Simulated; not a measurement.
**YbBi2IO4 (P4/mmm): relaxation of cell and ions from a Python script**

Aim: a relaxation of cell and ions, for YbBi2IO4 (P4/mmm), run from a script.

All numbers are computed with an electronic-structure code, driven from Python. Level of theory: DFT PBEsol, plane waves, PAW.

## 1. The structure

The structure is tetragonal, space group P4/mmm (No. 123). Conventional cell: a = 3.875 Å, b = 3.875 Å, c = 9.548 Å, α = 90.00°, β = 90.00°, γ = 90.00°. Around Yb (site symmetry 4/mmm) lie 8 O at 2.34 Å. Bi (site symmetry 4mm) is surrounded by 4 O at 2.25 Å. I (site symmetry 4/mmm) is surrounded by 8 Bi at 3.59 Å. Around O (site symmetry 2mm) lie 2 Bi at 2.25 Å and 2 Yb at 2.34 Å.

No structure file is read: the coordinates are typed or built in the script.

## 2. The script

run_vcrelax.py reads:

```python
'''Variable-cell relaxation of YbBi2IO4.'''

import dft
from ase import Atoms
from ase.data import atomic_numbers
from ase.io import write
import numpy as np
from pymatgen.core import Structure
import spglib

XC = 'PBEsol'
MESH = (6, 6, 3)
SMEARING = 'cold'
WIDTH_EV = 0.15
FORCE_TOL = 0.03

def edges_and_angles(cell):
    cell = np.asarray(cell)
    a, b, c = np.linalg.norm(cell, axis=1)
    cosines = cell[1] @ cell[2] / (b * c), cell[0] @ cell[2] / (a * c), cell[0] @ cell[1] / (a * b)
    return (a, b, c, *np.degrees(np.arccos(cosines)))

cell = (
    dft.Lattice.of((3.875, 0.0, 0.0), (0.0, 3.875, 0.0), (0.0, 0.0, 9.548))
    .atom('Yb', (0.0, 0.0, 0.0))
    .atom('Bi', (0.5, 0.5, 0.7429))
    .atom('Bi', (0.5, 0.5, 0.2571))
    .atom('I', (0.0, 0.0, 0.5))
    .atom('O', (0.5, 0.0, 0.862))
    .atom('O', (0.0, 0.5, 0.862))
    .atom('O', (0.5, 0.0, 0.138))
    .atom('O', (0.0, 0.5, 0.138))
)

# every cell quantity that the symmetry leaves free
setup = (
    cell.calculation()
    .functional(XC)
    .kpoints(*MESH)  # the mesh must be finer for metals
    .occupations(SMEARING, width=WIDTH_EV)  # fractional filling near the Fermi level
    .relax(force_tolerance=FORCE_TOL, cell=True, stress_tolerance=0.1)  # relax until the tolerances are met
)
steps = []


def follow(event):
    if event['event'] != 'relax_step':
        return
    row = event['data']
    steps.append(row)
    print(f'step {row["step"]:3d}  E = {row["lagrangian_ev"]:.5f} eV  largest force component = {row["allowed_force_max_ev_ang"]:.4f} eV/A  P = {row["pressure_gpa"]:.3f} GPa')


res = setup.session().plan(threads=1).execute(on_event=follow)
data = res.report

first, last = steps[0], steps[-1]
symbols = [site.symbol for site in res.lattice.sites]
print(f'energy gained {first["lagrangian_ev"] - last["lagrangian_ev"]:.4f} eV in {len(steps) - 1} steps')
for label, vectors in (('before', first['cell_ang']), ('after', res.lattice.cell_ang)):
    print(label, 'a b c (A) {:.4f} {:.4f} {:.4f}  angles {:.2f} {:.2f} {:.2f}'.format(*edges_and_angles(vectors)), f' V = {abs(np.linalg.det(vectors)):.3f} A^3')
print('final stress xx yy zz (GPa, compression positive):', np.round(np.diag(data['stress_gpa']), 3) + 0.0)

print('atom   start x y z (A)              end x y z (A)')
for symbol, a, b in zip(symbols, first['positions_ang'], last['positions_ang']):
    print(f'{symbol:3s}', ' '.join(f'{v:8.4f}' for v in a), '  ', ' '.join(f'{v:8.4f}' for v in b))

fractions = [site.position_frac for site in res.lattice.sites]
numbers = [atomic_numbers[s] for s in symbols]
for tolerance in (1e-3, 1e-2, 1e-1):
    print(f'space group at {tolerance} A:', spglib.get_spacegroup((res.lattice.cell_ang, fractions, numbers), symprec=tolerance))

relaxed = Atoms(symbols, positions=[site.position_ang for site in res.lattice.sites], cell=res.lattice.cell_ang, pbc=True)
write('relaxed.cif', relaxed, format='cif')

n_atoms = len(data['lattice']['sites'])
print('F =', round(data['free_energy_ev'], 4), 'eV for', n_atoms, 'atoms')
print('E(sigma -> 0) =', round(data['energy_sigma0_ev'], 4), 'eV, TS =', round(data['entropy_ts_ev'], 5), 'eV')
print('closed by', data['closed_by'], 'after', data['n_iterations'], 'iterations')

final = Structure(res.lattice.cell_ang, [s.symbol for s in res.lattice.sites], [s.position_frac for s in res.lattice.sites])
# count neighbours out to a fixed multiple of the shortest distance
for index, (site, neighbours) in enumerate(zip(final, final.get_all_neighbors(5.5))):
    first = min(n.nn_distance for n in neighbours)
    shell = [n for n in neighbours if n.nn_distance < 1.2 * first]
    mean = sum(n.nn_distance for n in shell) / len(shell)
    print(f'atom {index} {site.specie.symbol}: {len(shell)} neighbours within 1.2 of the shortest distance, mean {mean:.3f} A')
```

## 3. The input behind the calls

The engine receives this input:

```yaml
crystal:
  lattice:
    - [3.875, 0.0, 0.0]
    - [0.0, 3.875, 0.0]
    - [0.0, 0.0, 9.548]
  atoms:
    - { symbol: Yb, position: [0.0, 0.0, 0.0] }
    - { symbol: Bi, position: [0.5, 0.5, 0.7429] }
    - { symbol: Bi, position: [0.5, 0.5, 0.2571] }
    - { symbol: I, position: [0.0, 0.0, 0.5] }
    - { symbol: O, position: [0.5, 0.0, 0.862] }
    - { symbol: O, position: [0.0, 0.5, 0.862] }
    - { symbol: O, position: [0.5, 0.0, 0.138] }
    - { symbol: O, position: [0.0, 0.5, 0.138] }
kpoints:
  mp_grid:
    grid: [6, 6, 3]
hamiltonian:
  xc: pbesol
scf:
  occupations:
    method: cold
    width: 0.15
relax:
  f_tol: 0.03
  cell:
    stress_tol: 0.1
```

## 4. Launch

Command:

```sh
$ python run_vcrelax.py
```

**Question.** What results will this script give? Wanted: free energy; moves of the relaxation; energy gained; last largest force component; relaxed conventional cell; space group at the end.

**Answer**, as computed:

```
                                         quantity                                                                      value
                                      free energy                                        -47839.9783 eV (-5979.9973 eV/atom)
                          moves of the relaxation                                                                          4
energy gained (ahead of the last change of basis)                                                               4.1 meV/atom
                     last largest force component                                                                0.0004 eV/Å
                        relaxed conventional cell  a = 3.873 Å, b = 3.873 Å, c = 9.508 Å, α = 90.00°, β = 90.00°, γ = 90.00°
                           space group at the end                                                                     P4/mmm
```

What this shows: Against the measured lattice constant a of YbBi2IO4, 3.8658 Å (30 K; powder; “Quantum magnetism in the frustrated square lattice oxyhalides YbBi2IO4 and YbBi2ClO4”, 2024, arxiv:2401.05283), the calculated 3.873 Å is off by +0.2 %. Measured lattice constant c of YbBi2IO4: 9.5052 Å (30 K; powder; “Quantum magnetism in the frustrated square lattice oxyhalides YbBi2IO4 and YbBi2ClO4”, 2024, arxiv:2401.05283). This calculation gives 9.508 Å (0.0 %). That is the cell relaxed with PBEsol, without thermal expansion or zero-point motion. The volume shrank by 0.5 % over 4 moves, and the space group stayed P4/mmm. Caveats:
- Semilocal functionals put the nearly full 4f shell of Yb too close to the Fermi level.
- The negative TS is no error: cold and Methfessel-Paxton smearing have a generalised entropy.
- The mesh is modest for a metal, so energies can be off by several to tens of meV an atom and pressures by half a GPa or more; differences at equal mesh fare better.
- Energies along a relaxation are free energies. Rows at an unchanged volume are solved on a plane-wave basis chosen afresh for that cell, so the energy jumps there and such rows are no steps of the walk.
- Spin-orbit coupling, which matters for elements this heavy, is left out.

**Sources of the measured values.**

From “Quantum magnetism in the frustrated square lattice oxyhalides YbBi2IO4 and YbBi2ClO4”, 2024, arxiv:2401.05283, for a powder of YbBi2IO4 at 30 K: lattice constant a 3.8658 ± 0.0001 Å; lattice constant c 9.5052 ± 0.0001 Å.

Run times: of two timed runs behind this (inputs of 8 atoms), the shorter took 61 s of wall time and the longer 62 s, on one thread of Intel Xeon Platinum 8488C (Sapphire Rapids). The hosts were shared, so the times are rough. The program was a development build.
